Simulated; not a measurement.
Crystal: Ge2Sb2Te5.

```xyz
9
Lattice="4.2941 0.0000 0.0000 -2.1470 3.7188 0.0000 0.0000 0.0000 17.1013" Properties=species:S:1:pos:R:3 pbc="T T T"
Te    2.1470    1.2396    7.1807
Te    0.0000    2.4792    9.9206
Te    0.0000    2.4792    3.4466
Te    2.1470    1.2396   13.6547
Te    0.0000    0.0000    0.0000
Sb    0.0000    0.0000    5.4736
Sb    0.0000    0.0000   11.6278
Ge    2.1470    1.2396    1.7596
Ge    0.0000    2.4792   15.3417
```

The cell comes from a database or a generator and needn't be the stable form of this composition.

| Item | Value |
| --- | --- |
| Program | unnamed code |
| Task | relaxation of cell and atoms |
| Functional | RPBE |
| Dispersion | D3(BJ) |
| Potentials or basis | built-in PAW |
| Cutoff | 420 eV (not typed: the program's choice for these potentials) |
| k mesh | 7 × 7 × 2 |
| Occupations | fermi-dirac, width 0.05 eV |
| Spin | no spin polarisation |

At the start: volume 30.34 Å³/atom.

Q: Where does the relaxation end?

A: It ends after 25 steps and the volume is 19.73 Å³/atom (-35.0 %); space group P-3m1 (No. 164, to 0.05 Å).

The path:
| step | energy change (eV) | largest force (eV/Å) | volume (Å³) |
| --- | --- | --- | --- |
| 1 | 0.0000 | 0.8023 | 273.09 |
| 2 | -2.1811 | 0.8105 | 235.46 |
| 3 | -2.9458 | 1.0337 | 202.14 |
| 4 | -3.1338 | 0.6703 | 203.71 |
| 5 | -3.2185 | 0.1666 | 209.49 |
| 6 | -3.3148 | 0.2465 | 205.33 |
| 7 | -3.3630 | 0.3366 | 194.31 |
| 8 | -3.5430 | 0.1412 | 187.98 |
| 9 | -3.6931 | 0.4163 | 180.39 |
| 10 | -3.7427 | 0.8167 | 184.07 |
| 11 | -3.8389 | 0.6013 | 177.68 |
| 12 | -3.9939 | 0.1260 | 177.37 |
| 13 | -3.9990 | 0.0724 | 177.43 |
| 14 | -3.9999 | 0.0283 | 177.44 |
| 15 | -4.0005 | 0.0158 | 177.45 |
| 16 | -4.0007 | 0.0067 | 177.64 |
| 17 | -4.0007 | 0.0054 | 177.69 |
| 18 | -4.0007 | 0.0005 | 177.64 |
| 19 | -4.0223 | 0.0016 | 177.64 |
| 20 | -4.0296 | 0.0484 | 177.25 |
| 21 | -4.0300 | 0.0329 | 177.48 |
| 22 | -4.0314 | 0.0170 | 177.74 |
| 23 | -4.0316 | 0.0060 | 177.48 |
| 24 | -4.0316 | 0.0007 | 177.58 |
| 25 | -4.0315 | 0.0007 | 177.58 |

Final structure:
```xyz
9
Lattice="3.1627 0.0000 0.0000 -1.5814 2.7390 0.0000 0.0000 0.0000 20.4997" Properties=species:S:1:pos:R:3 pbc="T T T"
Te    1.5814    0.9130    9.0442
Te    0.0000    1.8260   11.4555
Te    0.0000    1.8260    4.2845
Te    1.5814    0.9130   16.2152
Te    0.0000    0.0000    0.0000
Sb    0.0000    0.0000    6.6812
Sb    0.0000    0.0000   13.8185
Ge    1.5814    0.9130    2.1571
Ge    0.0000    1.8260   18.3426
```

Caveat: the volume moved by over 15 %; the plane-wave basis is chosen anew once the cell has moved, so the energies of steps on either side of that aren't comparable; pairwise dispersion overbinds metals, which lowers pressure and volume; the PAW data sets come from PBE, with cores solved anew for the run's functional, which leaves a small shift of forces and pressure.

The RPBE+D3(BJ) cell relaxation behind this (9 atoms in its input) took 2.1 min of wall time on 4 threads of Arm Neoverse V2, with a peak memory of 1.1 GiB. Launch command: `dft run input.yaml --threads 4 --pin off --max-ram 11264MiB --backend cpu --events-out ev --progress --plain --runs-dir out`. The host was shared with other jobs. The program was a development build.
